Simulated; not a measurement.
This script for a check of forces and pressure against finite differences of CuGePSe (distorted cell) with the program, Python API holds a mistake.

The script, `run_fdcheck.py`:
```python
# -*- coding: utf-8 -*-
"""Forces and pressure of CuGePSe against finite differences of the energy, distorted."""

import warnings

import dft
import numpy as np

vectors0 = np.array([
    [1.98591, 1.19944, 6.39474],
    [-1.95103, 1.15354, 6.39217],
    [-0.02231, -2.23363, 6.37232],
])
sites = [
    ("Cu", (0.01615, 0.94881, 0.02421)),
    ("Ge", (0.53612, 0.52395, 0.45311)),
    ("P", (0.88368, 0.89017, 0.86949)),
    ("Se", (0.38026, 0.35455, 0.39786)),
]


def make_crystal(cell):
    crystal = dft.Crystal(lattice=dft.Lattice.of(cell))
    for symbol, position in sites:
        crystal = crystal.atom(symbol, position)
    return crystal

warnings.simplefilter("ignore", dft.DeckWarning)

def solve(crystal):
    return (
        crystal.calculation()
        .functional(dft.Functional.R2SCAN)
        .occupations("fixed")
        .eigensolver("auto")
        .basis(650, xc_grid=2)
        .kpoints(4, 4, 4)
        .scf(tolerance=1e-09)
        .forces()
        .stress()
        .run(threads=1)
    ).report


centre = solve(make_crystal(vectors0))
start = make_crystal(vectors0)
# move one atom both ways along a Cartesian axis
print(f"force on atom 1 along y: analytic {centre['forces_ev_ang'][1][1]:.4f} eV/A")
for h in (0.004, 0.016):
    shift = np.eye(3)[1] * h @ np.linalg.inv(vectors0)
    plus, minus = (solve(start.move(1, to=np.array(sites[1][1]) + sign * shift))["lagrangian_ev"] for sign in (1, -1))
    print(f"  step {h} A: numerical {-(plus - minus) / (2 * h):.4f} eV/A")
# P = -dF/dV; the difference feels the change of the plane-wave count with the cell
volume = abs(np.linalg.det(vectors0))
larger, smaller = (solve(make_crystal(vectors0 * (1 + sign * 0.005) ** (1 / 3)))["lagrangian_ev"] for sign in (1, -1))
numerical = -(larger - smaller) / (0.01 * volume) * 160.21766
print(f"pressure: analytic {np.trace(centre['stress_gpa']) / 3:.3f}, numerical {numerical:.3f} GPa")
```

Running `python run_fdcheck.py` prints:
```text
RunWarning: iter 1: σ=0 fill of 27 bands saw a band overlap (occupied 8.1681 eV > unoccupied 7.8943 eV) — on an unconverged iterate often a transient of an unconverged empty band; one that stands at [...]
RunWarning: the bands overlap at the fill by count (27 filled at each k-point of a channel): the highest filled level, 8.387757 eV at k-index 0, stands 0.4742 eV over the lowest empty one, 7.913523 [...]
force on atom 1 along y: analytic -1.3333 eV/A
  step 0.004 A: numerical -1.3334 eV/A
  step 0.016 A: numerical -1.3341 eV/A
pressure: analytic -2.466, numerical -2.464 GPa
```
(Warnings from the package without file and line, shortened, repeats left out.)

The script ran to its end, but the result can't be trusted. Why?

The fault: fixed occupations, though the bands overlap at this level of theory. The change:

```diff
--- before
+++ after
@@ -33,3 +33,3 @@
         .functional(dft.Functional.R2SCAN)
-        .occupations("fixed")
+        .occupations("fermi_dirac", width=0.05)
         .eigensolver("auto")
```

After the fix:

```console
$ python run_fdcheck.py
force on atom 1 along y: analytic -1.2707 eV/A
  step 0.004 A: numerical -1.2708 eV/A
  step 0.016 A: numerical -1.2714 eV/A
pressure: analytic -2.448, numerical -2.446 GPa
```

Reading the output:
- The settings weren't tested for convergence.
- For a metal this mesh is far too coarse, so the numbers only illustrate the procedure.
- The program warned that this SCF threshold is loose for forces or stresses.
- Pressure is positive in compression.
- The cell is a database structure, distorted on purpose.
- The central difference errs as the square of the step, so the shorter step is the fairer test; what remains comes from the finite grid and the SCF threshold.
- The script silences the warnings on its input, which a real study should read.
- Finished in 3.5 min on 1 thread of Arm Neoverse V1, with other jobs on the host, peak memory 0.59 GiB.
